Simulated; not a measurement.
# Br: single points about a listed cell

Aim: see how energy, forces, stress and gap of Br answer to moves of single atoms, swapped elements, distortions that keep the symmetry, other functionals. Nothing is relaxed unless a step says so.

Program: an electronic-structure code. Level of theory: DFT PBEsol, scalar-relativistic, plane waves, PAW. These are calculated values, not measurements.

1 further run of the same task is left out (set aside as unsound or not needed).

## (1) The system as given

The structure is orthorhombic, space group Cmce (No. 64). Conventional cell: a = 6.670 Å, b = 4.480 Å, c = 8.720 Å, α = 90.00°, β = 90.00°, γ = 90.00°. Br (site symmetry m) is surrounded by 1 Br at 2.27 Å.

Coordinates:

```xyz
4
Lattice="3.3350 -2.2400 0.0000 3.3350 2.2400 0.0000 0.0000 0.0000 8.7200" Properties=species:S:1:pos:R:3 pbc="T T T"
Br    3.3350    1.6352    0.9592
Br    3.3350   -0.6048    3.4008
Br    3.3350   -1.6352    7.7608
Br    3.3350    0.6048    5.3192
```

The structure comes from the Crystallography Open Database.

## (2) A change within the space group

What differs from the listed cell: strain xx, yy, zz, yz, xz, xy = -6.5, -0.6, -0.4, +0.0, +0.0, +0.0 %; atoms moved by 0.03 Å root mean square, at most 0.03 Å.

File input.yaml:

```yaml
crystal:
  lattice:
    - [3.1176914, -2.2260896, 0.0]
    - [3.1176914, 2.2260896, 0.0]
    - [0.0, 0.0, 8.6841608]
  atoms:
    - { symbol: Br, position: [0.1392646497, 0.8607353503, 0.1073475317] }
    - { symbol: Br, position: [0.6392646497, 0.3607353503, 0.3926524683] }
    - { symbol: Br, position: [0.8607353503, 0.1392646497, 0.8926524683] }
    - { symbol: Br, position: [0.3607353503, 0.6392646497, 0.6073475317] }
basis:
  ecutwfc: 420
kpoints:
  mp_grid: { grid: [8, 8, 4] }
hamiltonian:
  xc: pbesol
scf:
  occupations: { method: gaussian, width: 0.02 }
output:
  forces: true
  stress: true
  eigenvalues: true
```

Started as:

```console
$ dft run input.yaml --threads 1 --pin off --max-ram 1331MiB --backend cpu --events-out ev --progress --plain --runs-dir out
```

The log of the run, cut to the lines that bear on the results:

```text
Warning: RAYON_NUM_THREADS=1 ignored (pool sized by the plan → 1); use --threads N
[...]
Pseudopotentials: kind: paw
Pseudopotential: Br, paw, valence charge 7, recommended cutoff 420 eV (normal), Br.paw
Functional definition: PBEsol
[...]
Crystal: 4 atoms, lattice volume = 120.541 Å³
Basis set: ecut = 420 eV, 2381 PW (Γ), exchange–correlation on 54×54×120 points (8 copies of the dense FFT grid, shifted against one another)
Bands: 18, of which v1, the nominal top of the filled ones, is band 14 counted from 1 (13 counted from 0)
Symmetry: 8 space group operations
Space group: Cmce (ITA 64), of the structure as read, at distance tolerance 4.9e-5 Å
k-points: 63 of 256
[...]
SCF iter   1: F=—  HF=-10945.546252 eV  |F-HF|=—  |Δ(HF+E_count)|=         —  Δρ=2.04e-3  dr2=4.57e-3  ethr=1.77e-3  ⟨swp⟩=7.3  Hψ=7117  notcnv=0
[...]
SCF iter   6: F=-10945.547993 eV  HF=-10945.547993 eV  |F-HF|=5.73e-9  |Δ(HF+E_count)|=   2.21e-7  Δρ=2.95e-6  dr2=8.60e-9  ethr=3.57e-10  ⟨swp⟩=6.1  Hψ=5622  notcnv=0
[...]
SCF converged after 6 iterations
Free energy (F): -10945.547993 eV
[...]
E sigma→0 (E₀):  -10945.547993 eV
Fermi energy:    3.647414 eV
[...]
--- Forces (eV/Å), atoms counted from 1 ---
  atom   1  Br     0.00000000    -0.69850948     1.30008443
  atom   2  Br     0.00000000    -0.69850948    -1.30008443
  atom   3  Br     0.00000000     0.69850948    -1.30008443
  atom   4  Br     0.00000000     0.69850948     1.30008443
[...]
--- Stress (GPa, compression-positive) ---
        1.285192       0.000000       0.000000
        0.000000       1.901107       0.000000
        0.000000       0.000000       4.439815
  P = ⅓ Tr σ = 2.5420 GPa (25.420 kbar)
--- Band table (eV; the first three rows and the last of 63) ---
  k-point 0: bands = ["-13.7875", "-13.4519", "-10.6233", "-9.8228", "-2.6973", "-1.4083", "0.3312", "0.4812", "1.0612", "1.0955", "1.6483", "2.0856", "2.5715", "2.7245", "4.5931", "5.5551", "8.7466", "9.1930"]
[...]
```

Run time: 13 s. Hardware: 1 thread of an x86-64 CPU, shared host; peak memory 0.42 GiB.

## (3) Another functional, on a distorted cell: r2SCAN

What differs from the listed cell: strain xx, yy, zz, yz, xz, xy = -3.1, +3.3, +2.6, +0.0, +0.0, +0.0 %; atoms moved by 0.06 Å root mean square, at most 0.06 Å.

File input.yaml:

```yaml
crystal:
  lattice:
    - [3.2325488, -2.313136, 0.0]
    - [3.2325488, 2.313136, 0.0]
    - [0.0, 0.0, 8.9459352]
  atoms:
    - { symbol: Br, position: [0.1483926438, 0.8516073562, 0.1099611601] }
    - { symbol: Br, position: [0.6483926438, 0.3516073562, 0.3900388399] }
    - { symbol: Br, position: [0.8516073562, 0.1483926438, 0.8900388399] }
    - { symbol: Br, position: [0.3516073562, 0.6483926438, 0.6099611601] }
basis:
  ecutwfc: 500
kpoints:
  mp_grid: { grid: [8, 8, 4] }
hamiltonian:
  xc: r2scan
scf:
  occupations: { method: gaussian, width: 0.02 }
output:
  forces: true
  stress: true
  eigenvalues: true
```

Started as:

```console
$ dft run input.yaml --threads 1 --pin off --max-ram 1331MiB --backend cpu --events-out ev --progress --plain --runs-dir out
```

The log of the run, cut to the lines that bear on the results:

```text
Warning: RAYON_NUM_THREADS=1 ignored (pool sized by the plan → 1); use --threads N
[...]
[... 1 set-up line as earlier in the session ...]
Pseudopotential: Br, paw, valence charge 7, recommended cutoff 500 eV (meta_gga), Br.paw
Functional definition: r2SCAN
[...]
Crystal: 4 atoms, lattice volume = 133.783 Å³
Basis set: ecut = 500 eV, 3395 PW (Γ), exchange–correlation on 120×120×288 points (64 copies of the dense FFT grid, shifted against one another)
Bands: 18, of which v1, the nominal top of the filled ones, is band 14 counted from 1 (13 counted from 0)
[... 1 set-up line as earlier in the session ...]
Space group: Cmce (ITA 64), of the structure as read, at distance tolerance 5.1e-5 Å
k-points: 63 of 256
[...]
SCF iter   1: F=—  HF=-11171.263439 eV  |F-HF|=—  |Δ(HF+E_count)|=         —  Δρ=3.20e-3  dr2=9.21e-3  dr2_τ=3.20e-2  ethr=1.77e-3  ⟨swp⟩=6.9  Hψ=6780  notcnv=0
[...]
SCF iter   6: F=-11171.278665 eV  HF=-11171.278665 eV  |F-HF|=4.60e-9  |Δ(HF+E_count)|=   9.85e-8  Δρ=1.84e-6  dr2=4.49e-9  dr2_τ=4.26e-10  ethr=3.57e-10  ⟨swp⟩=6.1  Hψ=5653  notcnv=0
[...]
SCF converged after 6 iterations
Free energy (F): -11171.278665 eV
[...]
E sigma→0 (E₀):  -11171.278665 eV
Fermi energy:    2.030438 eV
[...]
--- Forces (eV/Å), atoms counted from 1 ---
  atom   1  Br     0.00000000     0.51328770    -0.43328817
  atom   2  Br     0.00000000     0.51328770     0.43328817
  atom   3  Br     0.00000000    -0.51328770     0.43328817
  atom   4  Br     0.00000000    -0.51328770    -0.43328817
[...]
--- Stress (GPa, compression-positive) ---
        0.951553       0.000000       0.000000
        0.000000      -2.249283       0.000000
        0.000000       0.000000      -4.289691
  P = ⅓ Tr σ = -1.8625 GPa (-18.625 kbar)
--- Band table (eV; the first three rows and the last of 63) ---
  k-point 0: bands = ["-14.8043", "-14.4606", "-12.4020", "-11.7598", "-3.4416", "-2.4850", "-0.6951", "-0.5479", "-0.0438", "-0.0165", "0.2598", "0.6540", "1.0492", "1.1664", "2.8901", "3.5891", "8.1628", "8.9227"]
[...]
```

Run time: 34 s. Hardware: 1 thread of an x86-64 CPU, shared host; peak memory 0.72 GiB.

## (4) Substitution of an element, cell strained: Br → Cl, first probe

What differs from the listed cell: Cl takes all sites of Br, and lengths are scaled by 0.910 as a first guess of the size; strain xx, yy, zz, yz, xz, xy = -3.7, -1.8, -2.6, +0.0, +0.0, +0.0 %; atoms moved by 0.06 Å root mean square, at most 0.06 Å.

File input.yaml:

```yaml
crystal:
  lattice:
    - [2.9214983525, -2.00089344, 0.0]
    - [2.9214983525, 2.00089344, 0.0]
    - [0.0, 0.0, 7.726424888]
  atoms:
    - { symbol: Cl, position: [0.1277314052, 0.8722685948, 0.1042207851] }
    - { symbol: Cl, position: [0.6277314052, 0.3722685948, 0.3957792149] }
    - { symbol: Cl, position: [0.8722685948, 0.1277314052, 0.8957792149] }
    - { symbol: Cl, position: [0.3722685948, 0.6277314052, 0.6042207851] }
basis:
  ecutwfc: 420
kpoints:
  mp_grid: { grid: [6, 6, 4] }
hamiltonian:
  xc: pbesol
scf:
  occupations: { method: gaussian, width: 0.1 }
output:
  forces: true
  stress: true
  eigenvalues: true
```

Started as:

```console
$ dft run input.yaml --threads 1 --pin off --max-ram 1331MiB --backend cpu --events-out ev --progress --plain --runs-dir out
```

The log of the run, cut to the lines that bear on the results:

```text
[...]
SCF converged after 6 iterations
Free energy (F): -4242.895338 eV
[...]
E sigma→0 (E₀):  -4242.895338 eV
Fermi energy:    4.473483 eV
[...]
--- Forces (eV/Å), atoms counted from 1 ---
  atom   1  Cl     0.00000000    -1.23990830     2.00903718
  atom   2  Cl     0.00000000    -1.23990830    -2.00903718
  atom   3  Cl     0.00000000     1.23990830    -2.00903718
  atom   4  Cl     0.00000000     1.23990830     2.00903718
[...]
--- Stress (GPa, compression-positive) ---
        2.225258       0.000000       0.000000
        0.000000       6.195444       0.000000
        0.000000       0.000000      13.054566
  P = ⅓ Tr σ = 7.1584 GPa (71.584 kbar)
--- Band table (eV; the first three rows and the last of 39) ---
  k-point 0: bands = ["-15.0701", "-14.7031", "-10.2013", "-8.9408", "-3.5410", "-1.8243", "-0.1516", "-0.1372", "0.3892", "0.4193", "1.9009", "2.3964", "2.9187", "2.9864", "5.9675", "6.7971", "9.7590", "10.0658"]
[...]
```

Run time: 5.9 s. Hardware: 1 thread of an x86-64 CPU, shared host; peak memory 0.36 GiB.

## (5) One element swapped, cell strained: Br → Cl

Edit input.yaml of step 4 so:

```diff
@@ -13,3 +13,3 @@
 kpoints:
-  mp_grid: { grid: [6, 6, 4] }
+  mp_grid: { grid: [8, 8, 4] }
 hamiltonian:
@@ -17,3 +17,3 @@
 scf:
-  occupations: { method: gaussian, width: 0.1 }
+  occupations: { method: gaussian, width: 0.02 }
 output:
```

Started as:

```console
$ dft run input.yaml --threads 1 --pin off --max-ram 1331MiB --backend cpu --events-out ev --progress --plain --runs-dir out
```

The log of the run, cut to the lines that bear on the results:

```text
Warning: RAYON_NUM_THREADS=1 ignored (pool sized by the plan → 1); use --threads N
[...]
[... 1 set-up line as earlier in the session ...]
Pseudopotential: Cl, paw, valence charge 7, recommended cutoff 420 eV (normal), Cl.paw
[... 1 set-up line as earlier in the session ...]
[...]
Crystal: 4 atoms, lattice volume = 90.331 Å³
Basis set: ecut = 420 eV, 1759 PW (Γ), exchange–correlation on 48×48×108 points (8 copies of the dense FFT grid, shifted against one another)
Bands: 18, of which v1, the nominal top of the filled ones, is band 14 counted from 1 (13 counted from 0)
[... 1 set-up line as earlier in the session ...]
Space group: Cmce (ITA 64), of the structure as read, at distance tolerance 4.5e-5 Å
k-points: 63 of 256
[...]
SCF iter   1: F=—  HF=-4242.898336 eV  |F-HF|=—  |Δ(HF+E_count)|=         —  Δρ=4.69e-3  dr2=1.97e-2  ethr=1.77e-3  ⟨swp⟩=6.7  Hψ=6542  notcnv=0
[...]
SCF iter   6: F=-4242.895273 eV  HF=-4242.895273 eV  |F-HF|=2.20e-8  |Δ(HF+E_count)|=   7.19e-7  Δρ=3.55e-6  dr2=8.45e-9  ethr=3.57e-10  ⟨swp⟩=5.5  Hψ=5106  notcnv=0
[...]
SCF converged after 6 iterations
Free energy (F): -4242.895273 eV
[...]
E sigma→0 (E₀):  -4242.895273 eV
Fermi energy:    4.472357 eV
[...]
--- Forces (eV/Å), atoms counted from 1 ---
  atom   1  Cl     0.00000000    -1.23991120     2.00907044
  atom   2  Cl     0.00000000    -1.23991120    -2.00907044
  atom   3  Cl     0.00000000     1.23991120    -2.00907044
  atom   4  Cl     0.00000000     1.23991120     2.00907044
[...]
--- Stress (GPa, compression-positive) ---
        2.227441       0.000000       0.000000
        0.000000       6.196066       0.000000
        0.000000       0.000000      13.054323
  P = ⅓ Tr σ = 7.1593 GPa (71.593 kbar)
--- Band table (eV; the first three rows and the last of 63) ---
  k-point 0: bands = ["-15.0701", "-14.7030", "-10.2012", "-8.9408", "-3.5410", "-1.8243", "-0.1516", "-0.1372", "0.3893", "0.4193", "1.9010", "2.3964", "2.9187", "2.9865", "5.9675", "6.7971", "9.7590", "10.0658"]
[...]
```

Run time: 9.1 s. Hardware: 1 thread of an x86-64 CPU, shared host; peak memory 0.38 GiB.

## (6) Substitution of an element, cell strained: Br → Cl, first probe

What differs from the listed cell: Cl takes all sites of Br, and lengths are scaled by 0.910 as a first guess of the size; strain xx, yy, zz, yz, xz, xy = +1.8, +1.8, +1.8, +0.0, +0.0, +0.0 %.

File input.yaml:

```yaml
crystal:
  lattice:
    - [3.089295209, -2.074968896, 0.0]
    - [3.089295209, 2.074968896, 0.0]
    - [0.0, 0.0, 8.077557488]
  atoms:
    - { symbol: Cl, position: [0.135, 0.865, 0.11] }
    - { symbol: Cl, position: [0.635, 0.365, 0.39] }
    - { symbol: Cl, position: [0.865, 0.135, 0.89] }
    - { symbol: Cl, position: [0.365, 0.635, 0.61] }
basis:
  ecutwfc: 420
kpoints:
  mp_grid: { grid: [6, 6, 2] }
hamiltonian:
  xc: pbesol
scf:
  occupations: { method: gaussian, width: 0.1 }
output:
  forces: true
  stress: true
  eigenvalues: true
```

Started as:

```console
$ dft run input.yaml --threads 1 --pin off --max-ram 1331MiB --backend cpu --events-out ev --progress --plain --runs-dir out
```

The log of the run, cut to the lines that bear on the results:

```text
[...]
SCF converged after 6 iterations
Free energy (F): -4243.114174 eV
[...]
E sigma→0 (E₀):  -4243.114174 eV
Fermi energy:    2.243356 eV
[...]
--- Forces (eV/Å), atoms counted from 1 ---
  atom   1  Cl     0.00000000     0.58012620    -0.73734503
  atom   2  Cl     0.00000000     0.58012620     0.73734503
  atom   3  Cl    -0.00000000    -0.58012620     0.73734503
  atom   4  Cl    -0.00000000    -0.58012620    -0.73734503
[...]
--- Stress (GPa, compression-positive) ---
        0.877148       0.000000      -0.000000
        0.000000      -2.751971       0.000000
       -0.000000       0.000000      -6.012875
  P = ⅓ Tr σ = -2.6292 GPa (-26.292 kbar)
--- Band table (eV; the first three rows and the last of 26) ---
  k-point 0: bands = ["-14.9898", "-14.5699", "-11.7665", "-10.7967", "-4.0722", "-2.7761", "-0.9361", "-0.9114", "-0.4772", "-0.4048", "0.3079", "0.8634", "1.2396", "1.2570", "3.1918", "3.9332", "8.4192", "8.7267"]
[...]
```

Wall time 4.8 s (1 thread of an x86-64 CPU, shared host); peak memory 0.35 GiB.

## (7) One element swapped, cell strained: Br → Cl

Edit input.yaml of step 6 so:

```diff
@@ -13,3 +13,3 @@
 kpoints:
-  mp_grid: { grid: [6, 6, 2] }
+  mp_grid: { grid: [8, 8, 4] }
 hamiltonian:
@@ -17,3 +17,3 @@
 scf:
-  occupations: { method: gaussian, width: 0.1 }
+  occupations: { method: gaussian, width: 0.02 }
 output:
```

Started as:

```console
$ dft run input.yaml --threads 1 --pin off --max-ram 1331MiB --backend cpu --events-out ev --progress --plain --runs-dir out
```

The log of the run, cut to the lines that bear on the results:

```text
Warning: RAYON_NUM_THREADS=1 ignored (pool sized by the plan → 1); use --threads N
[...]
[... 3 set-up lines as earlier in the session ...]
[...]
Crystal: 4 atoms, lattice volume = 103.557 Å³
Basis set: ecut = 420 eV, 2023 PW (Γ), exchange–correlation on 50×50×108 points (8 copies of the dense FFT grid, shifted against one another)
Bands: 18, of which v1, the nominal top of the filled ones, is band 14 counted from 1 (13 counted from 0)
[... 1 set-up line as earlier in the session ...]
Space group: Cmce (ITA 64), of the structure as read, at distance tolerance 4.7e-5 Å
k-points: 63 of 256
[...]
SCF iter   1: F=—  HF=-4243.116766 eV  |F-HF|=—  |Δ(HF+E_count)|=         —  Δρ=3.76e-3  dr2=1.45e-2  ethr=1.77e-3  ⟨swp⟩=6.2  Hψ=6103  notcnv=0
[...]
SCF iter   6: F=-4243.115515 eV  HF=-4243.115515 eV  |F-HF|=6.77e-8  |Δ(HF+E_count)|=   1.10e-6  Δρ=5.74e-6  dr2=2.50e-8  ethr=3.57e-10  ⟨swp⟩=6.5  Hψ=5361  notcnv=0
[...]
SCF converged after 6 iterations
Free energy (F): -4243.115515 eV
[...]
E sigma→0 (E₀):  -4243.115515 eV
Fermi energy:    2.239718 eV
[...]
--- Forces (eV/Å), atoms counted from 1 ---
  atom   1  Cl     0.00000000     0.58010300    -0.73374588
  atom   2  Cl     0.00000000     0.58010300     0.73374588
  atom   3  Cl    -0.00000000    -0.58010300     0.73374588
  atom   4  Cl    -0.00000000    -0.58010300    -0.73374588
[...]
--- Stress (GPa, compression-positive) ---
        0.876969       0.000000       0.000000
        0.000000      -2.775708       0.000000
        0.000000       0.000000      -6.013475
  P = ⅓ Tr σ = -2.6374 GPa (-26.374 kbar)
--- Band table (eV; the first three rows and the last of 63) ---
  k-point 0: bands = ["-14.9899", "-14.5700", "-11.7667", "-10.7970", "-4.0721", "-2.7761", "-0.9364", "-0.9117", "-0.4774", "-0.4050", "0.3076", "0.8629", "1.2394", "1.2568", "3.1918", "3.9332", "8.4191", "8.7267"]
[...]
```

It took 11 s on 1 thread of an x86-64 CPU, shared host; peak memory 0.4 GiB.

## (8) A change within the space group

The change: strain xx, yy, zz, yz, xz, xy = +4.7, -3.4, -5.3, +0.0, +0.0, +0.0 %; atoms moved by 0.06 Å root mean square, at most 0.06 Å.

File input.yaml:

```yaml
crystal:
  lattice:
    - [3.4908779, -2.1647584, 0.0]
    - [3.4908779, 2.1647584, 0.0]
    - [0.0, 0.0, 8.2585376]
  atoms:
    - { symbol: Br, position: [0.1402199696, 0.8597800304, 0.1163365878] }
    - { symbol: Br, position: [0.6402199696, 0.3597800304, 0.3836634122] }
    - { symbol: Br, position: [0.8597800304, 0.1402199696, 0.8836634122] }
    - { symbol: Br, position: [0.3597800304, 0.6402199696, 0.6163365878] }
basis:
  ecutwfc: 420
kpoints:
  mp_grid: { grid: [8, 8, 4] }
hamiltonian:
  xc: pbesol
scf:
  occupations: { method: gaussian, width: 0.02 }
output:
  forces: true
  stress: true
  eigenvalues: true
```

Started as:

```console
$ dft run input.yaml --threads 1 --pin off --max-ram 1331MiB --backend cpu --events-out ev --progress --plain --runs-dir out
```

The log of the run, cut to the lines that bear on the results:

```text
Warning: RAYON_NUM_THREADS=1 ignored (pool sized by the plan → 1); use --threads N
[...]
[... 3 set-up lines as earlier in the session ...]
[...]
Crystal: 4 atoms, lattice volume = 124.818 Å³
Basis set: ecut = 420 eV, 2459 PW (Γ), exchange–correlation on 60×60×120 points (8 copies of the dense FFT grid, shifted against one another)
Bands: 18, of which v1, the nominal top of the filled ones, is band 14 counted from 1 (13 counted from 0)
[... 1 set-up line as earlier in the session ...]
Space group: Cmce (ITA 64), of the structure as read, at distance tolerance 5.0e-5 Å
k-points: 63 of 256
[...]
SCF iter   1: F=—  HF=-10945.739803 eV  |F-HF|=—  |Δ(HF+E_count)|=         —  Δρ=1.98e-3  dr2=4.28e-3  ethr=1.77e-3  ⟨swp⟩=6.9  Hψ=6882  notcnv=0
[...]
SCF iter   6: F=-10945.741501 eV  HF=-10945.741501 eV  |F-HF|=6.23e-9  |Δ(HF+E_count)|=   4.66e-7  Δρ=3.41e-6  dr2=1.33e-8  ethr=3.57e-10  ⟨swp⟩=6.7  Hψ=6077  notcnv=0
[...]
SCF converged after 6 iterations
Free energy (F): -10945.741501 eV
[...]
E sigma→0 (E₀):  -10945.741501 eV
Fermi energy:    3.345030 eV
[...]
--- Forces (eV/Å), atoms counted from 1 ---
  atom   1  Br     0.00000000    -0.67358336     0.94586591
  atom   2  Br     0.00000000    -0.67358336    -0.94586591
  atom   3  Br     0.00000000     0.67358336    -0.94586591
  atom   4  Br     0.00000000     0.67358336     0.94586591
[...]
--- Stress (GPa, compression-positive) ---
        0.015264       0.000000       0.000000
        0.000000       1.590847       0.000000
        0.000000       0.000000       5.373947
  P = ⅓ Tr σ = 2.3267 GPa (23.267 kbar)
--- Band table (eV; the first three rows and the last of 63) ---
  k-point 0: bands = ["-13.9967", "-13.4237", "-11.1995", "-10.0060", "-3.0293", "-1.6372", "-0.1418", "0.0922", "0.2697", "0.5795", "0.9731", "1.9503", "2.0626", "2.3654", "4.3294", "5.0376", "8.0200", "8.7395"]
[...]
```

It took 14 s on 1 thread of an x86-64 CPU, shared host; peak memory 0.43 GiB.

(Part 1 of 2 ends here.)
